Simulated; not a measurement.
# SnO: candidate structures, part 3 of 4

Aim: relax 2 candidate structures of SnO by the same steps and rank them by energy.

DFT r2SCAN, scalar-relativistic, plane waves, PAW.

### 4 Changing settings: preconditioner kerker_dos

input.yaml

```yaml
crystal:
  lattice:
    - [3.8078455731, 0.0, 0.0]
    - [0.0, 3.8078455731, 0.0]
    - [0.0, 0.0, 4.9361285515]
  atoms:
    - { symbol: Sn, position: [0.0, 0.5, 0.2323921779] }
    - { symbol: Sn, position: [0.5, 0.0, 0.7676078221] }
    - { symbol: O, position: [0.5, 0.5, 0.0] }
    - { symbol: O, position: [0.0, 0.0, 0.0] }
basis:
  ecutwfc: 500
kpoints:
  mp_grid: { grid: [10, 10, 8] }
hamiltonian:
  xc: r2scan
scf:
  occupations: { method: gaussian, width: 0.01 }
  mixing: { preconditioner: kerker_dos }
output:
  forces: true
  eigenvalues: true
  stress: true
```

On the command line:

```bash
> dft run input.yaml --threads 1 --pin off --max-ram 2560MiB --backend cpu --events-out ev --progress --plain --runs-dir out
```

The log of the run, shortened:

```text
Warning: RAYON_NUM_THREADS=1 ignored (pool sized by the plan → 1); use --threads N
[...]
Pseudopotentials: kind: paw
Pseudopotential: Sn, paw, valence charge 14, recommended cutoff 500 eV (meta_gga), Sn.paw
Pseudopotential: O, paw, valence charge 6, recommended cutoff 500 eV (meta_gga), O.paw
Functional definition: r2SCAN
[...]
Crystal: 4 atoms, lattice volume = 71.572 Å³
[...]
  atom   1  Sn     0.00000000     0.00000000    -0.00030230
  atom   2  Sn    -0.00000000     0.00000000     0.00030230
  atom   3  O     -0.00000000     0.00000000     0.00000000
  atom   4  O      0.00000000     0.00000000    -0.00000000
[...]
--- Stress (GPa, compression-positive) ---
       -0.000237       0.000000      -0.000000
        0.000000      -0.000237      -0.000000
       -0.000000      -0.000000       0.009630
  P = ⅓ Tr σ = 0.0031 GPa (0.031 kbar)
--- Band table (eV; the first three rows and the last of 105) ---
[... band rows left out ...]
[...]
```

Run time: 30 s. Hardware: 1 thread of Intel Xeon Platinum 8259CL at 2.50GHz (Skylake/Cascade Lake), shared host; peak memory 0.62 GiB.

```
    run     ending  energy change  pressure (GPa)  gap (eV)  force (eV/Å)  cycles     time
 step 3  converged              0             0.0      0.36          0.00       -  2.7 min
variant  converged   0.0 meV/atom             0.0      0.36          0.00       7     30 s
```

With the changed mixing the energy agrees within 0.5 meV/atom.

### 5 Candidate B: CuAu (L1_0) type (P4/mmm, No. 123)

Symmetry: P4/mmm, No. 123, tetragonal system. The conventional cell has a = 3.105 Å, b = 3.105 Å, c = 4.069 Å, α = 90.00°, β = 90.00°, γ = 90.00°. Sn (site symmetry 4/mmm) is surrounded by 8 O at 2.99 Å and 4 Sn at 3.10 Å. Around O (site symmetry 4/mmm) lie 8 Sn at 2.99 Å.

```
Sn O
1.0
     3.10454    0.00000    0.00000
     0.00000    3.10454    0.00000
     0.00000    0.00000    4.06917
Sn O
1 1
Cartesian
  1.5523 1.5523 2.0346
  0.0000 0.0000 0.0000
```

### 6 Probe: one point at the start (candidate B)

input.yaml

```yaml
crystal:
  lattice:
    - [3.1045411464, 0.0, 0.0]
    - [0.0, 3.1045411464, 0.0]
    - [0.0, 0.0, 4.0691664311]
  atoms:
    - { symbol: Sn, position: [0.5, 0.5, 0.5] }
    - { symbol: O, position: [0.0, 0.0, 0.0] }
basis:
  ecutwfc: 500
kpoints:
  mp_grid: { grid: [6, 6, 4] }
hamiltonian:
  xc: r2scan
scf:
  occupations: { method: gaussian, width: 0.1 }
  lower_state_search: "off"
output:
  forces: true
  stress: true
  eigenvalues: true
```

On the command line:

```bash
> dft run input.yaml --threads 1 --pin off --max-ram 2560MiB --backend cpu --events-out ev --progress --plain --runs-dir out
```

The log of the run, shortened:

```text
[...]
SCF converged after 6 iterations
Free energy (F): -6604.185393 eV
[...]
E sigma→0 (E₀):  -6604.182871 eV
Entropy (-TS):   -0.005043 eV (-2.522 meV/atom)
Fermi energy:    7.017501 eV
[...]
--- Forces (eV/Å), atoms counted from 1 ---
  atom   1  Sn     0.00000000     0.00000000     0.00000000
  atom   2  O     -0.00000000    -0.00000000     0.00000000
[...]
--- Stress (GPa, compression-positive) ---
       -5.552276       0.000000       0.000000
        0.000000      -5.552276       0.000000
        0.000000       0.000000     -34.276079
  P = ⅓ Tr σ = -15.1269 GPa (-151.269 kbar)
--- Band table (eV; the first three rows and the last of 30) ---
  k-point 0: bands = ["-15.4443", "-15.2555", "-15.0807", "-15.0807", "-15.0722", "-10.0163", "-1.0916", "4.4016", "6.5932", "6.5932", "12.0432", "14.9504", "14.9504", "15.1513"]
[...]
```

It took 5.9 s on 1 thread of Intel Xeon Platinum 8259CL at 2.50GHz (Skylake/Cascade Lake), shared host; peak memory 0.4 GiB.

The probe gives pressure -15.1 GPa, largest force 0.00 eV/Å, gap on this mesh none (metal). Stress or forces are large, so a loose relaxation on a coarse mesh comes first.

### 7 Rough relaxation on the coarse mesh (candidate B)

input.yaml, as its differences from that of step 6:

```diff
@@ -21 +21,6 @@
   eigenvalues: true
+relax:
+  adjacent_minimum: "off"
+  f_tol: 0.04
+  max_steps: 70
+  cell: { stress_tol: 0.4 }
```

On the command line:

```bash
> dft run input.yaml --threads 1 --pin off --max-ram 2560MiB --backend cpu --events-out ev --progress --plain --runs-dir out
```

The log of the run:

```text
Warning: RAYON_NUM_THREADS=1 ignored (pool sized by the plan → 1); use --threads N
[... 10 set-up lines as earlier in the session ...]
Crystal: 2 atoms, lattice volume = 39.219 Å³
Basis set: ecut = 500 eV, 1011 PW (Γ), exchange–correlation on 96×96×120 points (64 copies of the dense FFT grid, shifted against one another)
Bands: 14, of which v1, the nominal top of the filled ones, is band 10 counted from 1 (9 counted from 0)
[... 1 set-up line as earlier in the session ...]
Space group: P4/mmm (ITA 123), of the structure as read, at distance tolerance 3.4e-5 Å
k-points: 30 of 144
[... 10 set-up lines as earlier in the session ...]
SCF iter   1: F=-6604.018385 eV  HF=-6604.208539 eV  |F-HF|=1.90e-1  |Δ(HF+E_count)|=         —  Δρ=1.88e-2  dr2=2.38e-1  dr2_τ=3.18e-2  ethr=1.77e-3  ⟨swp⟩=5.3  Hψ=2464  notcnv=0
preconditioner: auto → none  [metal: Δε(μ)=0.077 eV  Ē_g=19.629 eV  σ=0.100 eV  W_gap=0.39  n_scr=6 (ndim 8)  ℏωp=26.5 eV  f_vac=0.000  D(μ)=0.83/eV (n_scr^D=2)  sad-step TF]
SCF iter   2: F=-6604.171770 eV  HF=-6604.189885 eV  |F-HF|=1.81e-2  |Δ(HF+E_count)|=   1.87e-2  Δρ=1.13e-2  dr2=2.55e-2  dr2_τ=1.32e-2  ethr=1.19e-3  ⟨swp⟩=2.0  Hψ=889  notcnv=0
SCF iter   3: F=-6604.185117 eV  HF=-6604.185818 eV  |F-HF|=7.01e-4  |Δ(HF+E_count)|=   4.07e-3  Δρ=3.39e-3  dr2=1.92e-3  dr2_τ=2.41e-4  ethr=1.28e-4  ⟨swp⟩=2.1  Hψ=668  notcnv=0
SCF iter   4: F=-6604.185389 eV  HF=-6604.185379 eV  |F-HF|=9.25e-6  |Δ(HF+E_count)|=   4.39e-4  Δρ=2.51e-4  dr2=1.66e-5  dr2_τ=1.00e-6  ethr=9.58e-6  ⟨swp⟩=2.0  Hψ=691  notcnv=0
SCF iter   5: F=-6604.185393 eV  HF=-6604.185392 eV  |F-HF|=5.98e-7  |Δ(HF+E_count)|=   1.27e-5  Δρ=4.79e-5  dr2=5.46e-7  dr2_τ=6.90e-8  ethr=8.31e-8  ⟨swp⟩=2.5  Hψ=619  notcnv=0
SCF iter   6: F=-6604.185393 eV  HF=-6604.185393 eV  |F-HF|=3.52e-9  |Δ(HF+E_count)|=   7.37e-7  Δρ=6.24e-6  dr2=1.04e-8  dr2_τ=1.05e-9  ethr=5.00e-10  ⟨swp⟩=6.8  Hψ=2106  notcnv=0
SCF 1 converged in 6 iterations: F = -6604.185393 eV  dr2 = 1.04e-8
relax step   1: F+E_penalty+E_count = -6604.18539296 eV  Δ(F+E_penalty+E_count) = +0.000e0 eV  max|allowed force component| = 2.559e-29 eV/Å  Δτ_max = 0.0000 Å  P = -15.127 GPa  Ω = 39.219 Å³  (6 SCF iters, dr2 threshold 1.00e-7 eV, accepted)
Crystal: 2 atoms, lattice volume = 36.766 Å³
Basis set: ecut = 500 eV, 927 PW (Γ), exchange–correlation on 96×96×120 points (64 copies of the dense FFT grid, shifted against one another)
[... 2 set-up lines as earlier in the session ...]
iter 1 solved again at ethr=1.53e-5 eV; its pass at ethr=3.10e-3 eV (dr2=3.05e-3 eV) is discarded
SCF iter   1: F=-6604.597356 eV  HF=-6604.542610 eV  |F-HF|=5.47e-2  |Δ(HF+E_count)|=         —  Δρ=3.65e-3  dr2=3.10e-3  dr2_τ=3.17e-2  ethr=1.53e-5  ⟨swp⟩=2.0  Hψ=3277  notcnv=0
preconditioner: auto → none  [insulator: Δε(μ)=0.210 eV  Ē_g=19.943 eV  σ=0.100 eV  W_gap=0.50  n_scr=6 (ndim 8)  ℏωp=27.4 eV  f_vac=0.000  D(μ)=0.62/eV (n_scr^D=2)  ε∞_Penn≈2.9]
SCF iter   2: F=-6604.599438 eV  HF=-6604.601226 eV  |F-HF|=1.79e-3  |Δ(HF+E_count)|=   5.86e-2  Δρ=2.51e-3  dr2=3.11e-3  dr2_τ=9.81e-5  ethr=1.53e-5  ⟨swp⟩=2.2  Hψ=966  notcnv=0
SCF iter   3: F=-6604.589343 eV  HF=-6604.603982 eV  |F-HF|=1.46e-2  |Δ(HF+E_count)|=   2.76e-3  Δρ=6.26e-3  dr2=1.63e-2  dr2_τ=1.29e-3  ethr=1.53e-5  ⟨swp⟩=2.0  Hψ=727  notcnv=0  recentre
SCF iter   4: F=-6604.601209 eV  HF=-6604.601170 eV  |F-HF|=3.83e-5  |Δ(HF+E_count)|=   2.81e-3  Δρ=5.72e-4  dr2=6.03e-5  dr2_τ=8.12e-6  ethr=1.53e-5  ⟨swp⟩=2.0  Hψ=852  notcnv=0
SCF iter   5: F=-6604.601214 eV  HF=-6604.601216 eV  |F-HF|=2.03e-6  |Δ(HF+E_count)|=   4.57e-5  Δρ=8.89e-5  dr2=2.87e-6  dr2_τ=2.05e-7  ethr=3.01e-7  ⟨swp⟩=2.0  Hψ=593  notcnv=0
SCF iter   6: F=-6604.601216 eV  HF=-6604.601216 eV  |F-HF|=1.31e-8  |Δ(HF+E_count)|=   2.79e-8  Δρ=1.15e-5  dr2=1.99e-8  dr2_τ=3.05e-9  ethr=1.00e-9  ⟨swp⟩=4.5  Hψ=2110  notcnv=0
SCF 2 converged in 6 iterations: F = -6604.601216 eV  dr2 = 1.99e-8
relax step   2: F+E_penalty+E_count = -6604.60121590 eV  Δ(F+E_penalty+E_count) = -4.158e-1 eV  max|allowed force component| = 0.000e0 eV/Å  Δτ_max = 0.0000 Å  P = -14.076 GPa  Ω = 36.766 Å³  energy of the carried Pulay correction = +3.821e-4 eV  (6 SCF iters, dr2 threshold 2.00e-7 eV, accepted)
Crystal: 2 atoms, lattice volume = 34.441 Å³
Basis set: ecut = 500 eV, 877 PW (Γ), exchange–correlation on 96×96×120 points (64 copies of the dense FFT grid, shifted against one another)
iter 1 solved again at ethr=1.95e-5 eV; its pass at ethr=3.10e-3 eV (dr2=3.90e-3 eV) is discarded
SCF iter   1: F=-6604.961873 eV  HF=-6604.904140 eV  |F-HF|=5.77e-2  |Δ(HF+E_count)|=         —  Δρ=4.37e-3  dr2=3.99e-3  dr2_τ=3.31e-2  ethr=1.95e-5  ⟨swp⟩=2.0  Hψ=3212  notcnv=0
preconditioner: auto → none  [insulator: Δε(μ)=0.187 eV  Ē_g=20.298 eV  σ=0.100 eV  W_gap=0.77  n_scr=6 (ndim 8)  ℏωp=28.3 eV  f_vac=0.000  D(μ)=0.38/eV (n_scr^D=0)  ε∞_Penn≈2.9]
SCF iter   2: F=-6604.960979 eV  HF=-6604.967930 eV  |F-HF|=6.95e-3  |Δ(HF+E_count)|=   6.38e-2  Δρ=5.13e-3  dr2=9.49e-3  dr2_τ=5.01e-4  ethr=1.95e-5  ⟨swp⟩=2.2  Hψ=967  notcnv=0  recentre
SCF iter   3: F=-6604.966428 eV  HF=-6604.966572 eV  |F-HF|=1.44e-4  |Δ(HF+E_count)|=   1.36e-3  Δρ=2.53e-3  dr2=1.06e-3  dr2_τ=1.40e-4  ethr=1.95e-5  ⟨swp⟩=2.0  Hψ=699  notcnv=0
SCF iter   4: F=-6604.966182 eV  HF=-6604.966922 eV  |F-HF|=7.40e-4  |Δ(HF+E_count)|=   3.50e-4  Δρ=1.60e-3  dr2=8.90e-4  dr2_τ=6.44e-5  ethr=5.28e-6  ⟨swp⟩=2.5  Hψ=840  notcnv=0
SCF iter   5: F=-6604.966802 eV  HF=-6604.966800 eV  |F-HF|=1.91e-6  |Δ(HF+E_count)|=   1.22e-4  Δρ=1.23e-4  dr2=2.48e-6  dr2_τ=2.27e-7  ethr=4.45e-6  ⟨swp⟩=1.9  Hψ=592  notcnv=0
SCF iter   6: F=-6604.966801 eV  HF=-6604.966801 eV  |F-HF|=1.54e-8  |Δ(HF+E_count)|=   1.17e-6  Δρ=1.83e-5  dr2=5.61e-8  dr2_τ=4.23e-9  ethr=1.00e-9  ⟨swp⟩=4.0  Hψ=2217  notcnv=0
SCF iter   7: F=-6604.966801 eV  HF=-6604.966801 eV  |F-HF|=2.78e-8  |Δ(HF+E_count)|=   3.32e-8  Δρ=8.47e-6  dr2=3.43e-8  dr2_τ=1.57e-9  ethr=2.81e-10  ⟨swp⟩=2.2  Hψ=1397  notcnv=0
SCF 3 converged in 7 iterations: F = -6604.966801 eV  dr2 = 3.43e-8
relax step   3: F+E_penalty+E_count = -6604.96680088 eV  Δ(F+E_penalty+E_count) = -3.656e-1 eV  max|allowed force component| = 2.593e-29 eV/Å  Δτ_max = 0.0000 Å  P = -11.579 GPa  Ω = 34.441 Å³  energy of the carried Pulay correction = +7.669e-4 eV  (7 SCF iters, dr2 threshold 2.00e-7 eV, accepted)
[... 13 lines left out ...]
relax step   4: F+E_penalty+E_count = -6605.24309041 eV  Δ(F+E_penalty+E_count) = -2.763e-1 eV  max|allowed force component| = 2.097e-28 eV/Å  Δτ_max = 0.0000 Å  P = -7.411 GPa  Ω = 32.232 Å³  energy of the carried Pulay correction = +1.155e-3 eV  (8 SCF iters, dr2 threshold 2.00e-7 eV, accepted)
[... 12 lines left out ...]
relax step   5: F+E_penalty+E_count = -6605.36619074 eV  Δ(F+E_penalty+E_count) = -1.231e-1 eV  max|allowed force component| = 6.508e-30 eV/Å  Δτ_max = 0.0000 Å  P = -7.510 GPa  Ω = 32.460 Å³  energy of the carried Pulay correction = +1.142e-3 eV  (7 SCF iters, dr2 threshold 2.00e-7 eV, accepted)
[... 16 lines left out ...]
relax step   6: F+E_penalty+E_count = -6605.43129805 eV  Δ(F+E_penalty+E_count) = -6.511e-2 eV  max|allowed force component| = 0.000e0 eV/Å  Δτ_max = 0.0000 Å  P = +3.588 GPa  Ω = 29.048 Å³  energy of the carried Pulay correction = +1.770e-3 eV  (11 SCF iters, dr2 threshold 2.00e-7 eV, accepted)
[... 14 lines left out ...]
relax step   7: F+E_penalty+E_count = -6605.44087563 eV  Δ(F+E_penalty+E_count) = -9.578e-3 eV  max|allowed force component| = 1.272e-29 eV/Å  Δτ_max = 0.0000 Å  P = -0.392 GPa  Ω = 30.047 Å³  energy of the carried Pulay correction = +1.581e-3 eV  (9 SCF iters, dr2 threshold 2.00e-7 eV, accepted)
[... 11 lines left out ...]
relax step   8: F+E_penalty+E_count = -6605.44104346 eV  Δ(F+E_penalty+E_count) = -1.678e-4 eV  max|allowed force component| = 1.154e-29 eV/Å  Δτ_max = 0.0000 Å  P = +0.002 GPa  Ω = 29.940 Å³  energy of the carried Pulay correction = +1.602e-3 eV  (7 SCF iters, dr2 threshold 2.00e-7 eV, accepted)
Basis set: ecut = 500 eV, 751 PW (Γ), exchange–correlation on 96×96×96 points (64 copies of the dense FFT grid, shifted against one another)
[... 1 set-up line as earlier in the session ...]
iter 1 solved again at ethr=1.21e-7 eV; its pass at ethr=3.10e-3 eV (dr2=2.42e-5 eV) is discarded
SCF iter   1: F=-6605.439179 eV  HF=-6605.439149 eV  |F-HF|=2.98e-5  |Δ(HF+E_count)|=         —  Δρ=5.48e-4  dr2=7.75e-6  dr2_τ=5.23e-5  ethr=1.21e-7  ⟨swp⟩=2.5  Hψ=3492  notcnv=0
preconditioner: auto → none  [insulator: Δε(μ)=0.351 eV  Ē_g=21.050 eV  σ=0.100 eV  W_gap=0.98  n_scr=6 (ndim 8)  ℏωp=30.3 eV  f_vac=0.000  D(μ)=0.03/eV (n_scr^D=0)  ε∞_Penn≈3.1]
SCF iter   2: F=-6605.439180 eV  HF=-6605.439174 eV  |F-HF|=6.27e-6  |Δ(HF+E_count)|=   2.55e-5  Δρ=2.69e-4  dr2=1.81e-6  dr2_τ=3.25e-6  ethr=3.87e-8  ⟨swp⟩=2.3  Hψ=671  notcnv=0
SCF iter   3: F=-6605.439183 eV  HF=-6605.439183 eV  |F-HF|=5.30e-7  |Δ(HF+E_count)|=   9.15e-6  Δρ=4.76e-5  dr2=6.42e-7  dr2_τ=6.91e-8  ethr=9.05e-9  ⟨swp⟩=2.0  Hψ=568  notcnv=0
SCF iter   4: F=-6605.439183 eV  HF=-6605.439183 eV  |F-HF|=4.77e-9  |Δ(HF+E_count)|=   1.12e-7  Δρ=1.26e-5  dr2=2.24e-8  dr2_τ=9.10e-9  ethr=3.21e-9  ⟨swp⟩=2.0  Hψ=501  notcnv=0
SCF iter   5: F=-6605.439183 eV  HF=-6605.439183 eV  |F-HF|=1.21e-9  |Δ(HF+E_count)|=   1.74e-8  Δρ=2.82e-6  dr2=3.90e-10  dr2_τ=4.11e-10  ethr=6.40e-12  ⟨swp⟩=3.0  Hψ=1489  notcnv=0
SCF 9 converged in 5 iterations: F = -6605.439183 eV  dr2 = 3.90e-10
relax step   9: F+E_penalty+E_count = -6605.43918327 eV  Δ(F+E_penalty+E_count) = +1.860e-3 eV  max|allowed force component| = 2.416e-29 eV/Å  Δτ_max = 0.0000 Å  P = +0.013 GPa  Ω = 29.940 Å³  stress off target by 1.35e-2 GPa  SCF on the basis re-selected at this cell (its energy is not comparable with the rows above)  (5 SCF iters)
basis re-selected at this cell: Δ(F+E_penalty+E_count) = +1.860e-3 eV, ΔP = +0.011 GPa vs the last step (what re-selecting the basis moved, of the pressure what is left beyond the Pulay correction that the steps carried, after the strain that the cell walked since its last selection, with what the two solves' SCF thresholds leave and, on support functions, any second-order correction that the steps lacked; it is no measure of the basis error at this ecutwfc). The dense FFT grid was sized anew with the basis: this SCF ran on 24×24×24 points, the steps before it on 24×24×30, so part of this shift can come from that change (see relax.cell in the input reference). This SCF's stress stands 1.35e-2 GPa from its target on what of the cell is left free (relax.cell.stress_tol is 4.00e-1 GPa) and its largest allowed force component is 2.42e-29 eV/Å (relax.f_tol is 4.00e-2 eV/Å): within both
SCF converged after 5 iterations
Free energy (F): -6605.439183 eV
Harris-Foulkes:  -6605.439183 eV  (|F-HF|=1.21e-9)
Internal energy: -6605.439034 eV  (E = F + TS)
E sigma→0 (E₀):  -6605.439109 eV
Entropy (-TS):   -0.000149 eV (-0.075 meV/atom)
Fermi energy:    11.562304 eV
--- Per-component energies (eV) ---
  E_band       = -59.148558
  E_kinetic    = 359.363665
  E_local      = -912.807169  (includes V_loc(G=0)·N_el)
  E_nonlocal   = 13.798852
  E_hartree    = 534.903720
  E_xc         = -449.817375
  E_vxc        = -211.658567  (∫ρ·V_xc dr)
  E_paw        = -4312.931473  (= ΣΔE_a)
  E_vpaw       = -390.950898  (= ΣTr[D̂ρ^β])
  E_aug_tail   = 0.001011  (compensation charges beyond the density's cutoff)
  E_vtau       = 13.297114  (kinetic-family band-sum trace: ∫τ·v_τ [+ j·A + Jᵃ·Aᵃ] dr)
  E_ewald      = -1838.653643
  E_core_change = 0.703379  (= ΣΔE_core)
  E_smearing   = -0.000149  (= −TS)
  E_closure    = -0.000000  (closes the sum)
  Σ components = -6605.439183   (vs F -6605.439183, Δ=0.00e0)
--- Forces (eV/Å), atoms counted from 1 ---
  atom   1  Sn     0.00000000    -0.00000000     0.00000000
  atom   2  O     -0.00000000     0.00000000     0.00000000
  max |Σ_I F_I| component: 4.63e-29 eV/Å
--- Stress (GPa, compression-positive) ---
        0.013539       0.000000       0.000000
        0.000000       0.013539      -0.000000
        0.000000      -0.000000       0.010491
  P = ⅓ Tr σ = 0.0125 GPa (0.125 kbar)
--- Band table (eV; the first three rows and the last of 30) ---
  k-point 0: bands = ["-10.9918", "-10.9906", "-10.6064", "-10.6064", "-10.6043", "-7.5849", "3.9675", "8.8592", "8.8756", "8.8756", "20.1923", "20.2195", "20.2315", "20.2315"]
  k-point 1: bands = ["-10.9838", "-10.8534", "-10.6535", "-10.6535", "-10.6004", "-7.2699", "3.2147", "9.2390", "9.2390", "9.3223", "15.3548", "19.8111", "19.8111", "21.0224"]
  k-point 2: bands = ["-10.9758", "-10.7159", "-10.7002", "-10.7002", "-10.5964", "-6.9130", "2.4362", "9.6411", "9.6411", "10.7343", "12.1209", "19.2570", "19.2570", "23.3621"]
  k-point 29: bands = ["-10.8114", "-10.8114", "-10.8114", "-10.5263", "-10.5222", "-6.2321", "8.0596", "8.0596", "8.0702", "10.4719", "11.7232", "11.7232", "11.7509", "24.9438"]
--- Relaxed structure (8 steps of the walk, 8 accepted, 1 SCFs on fresh bases) ---
  F+E_penalty+E_count = -6605.43918327 eV   max|allowed force component| = 2.416e-29 eV/Å   (the final SCF, on the basis selected at the relaxed cell)
  cell:  # Å, volume = 29.9398 Å³
    - [3.1031794623396034, -8.579179634590217e-34, 0.0]
    - [-8.579179634590217e-34, 3.1031794623396034, 0.0]
    - [0.0, 0.0, 3.109104036378947]
  atoms:
    - { symbol: Sn, position: [0.5, 0.5, 0.5000000000000001] }
    - { symbol: O, position: [3.089678458226495e-35, -3.029096527673034e-36, 0.0] }
```

Wall time 41 s (1 thread of Intel Xeon Platinum 8259CL at 2.50GHz (Skylake/Cascade Lake), shared host); peak memory 0.45 GiB.

The steps of the relaxation:

```
step  energy from step 1 (eV/cell)  largest force component (eV/Å)  pressure (GPa)  volume (Å³)
   1                        0.0000                          0.0000          -15.13        39.22
   2                       -0.4158                          0.0000          -14.08        36.77
   3                       -0.7814                          0.0000          -11.58        34.44
   4                       -1.0577                          0.0000           -7.41        32.23
   5                       -1.1808                          0.0000           -7.51        32.46
   6                       -1.2459                          0.0000            3.59        29.05
   7                       -1.2555                          0.0000           -0.39        30.05
   8                       -1.2557                          0.0000            0.00        29.94
   9                       -1.2538                          0.0000            0.01        29.94
```

Step 1 is the start. Step 9 repeats the geometry before it on a plane-wave basis chosen anew for that cell, so its energy need not be comparable with the rows above.

|  | before | after | change |
| --- | --- | --- | --- |
| a (Å) | 3.105 | 3.103 | 0.0 % |
| b (Å) | 3.105 | 3.103 | 0.0 % |
| c (Å) | 4.069 | 3.109 | -23.6 % |
| volume (Å³/atom) | 19.61 | 14.97 | -23.7 % |
| shortest distance (Å) | 2.993 | 2.689 | -10.2 % |
| space group (0.01 Å) | P4/mmm | Pm-3m | changed |

Forces and stress were held to the start's 16 operations: a distortion of lower symmetry was not tested.

(Part 3 of 4 ends here.)
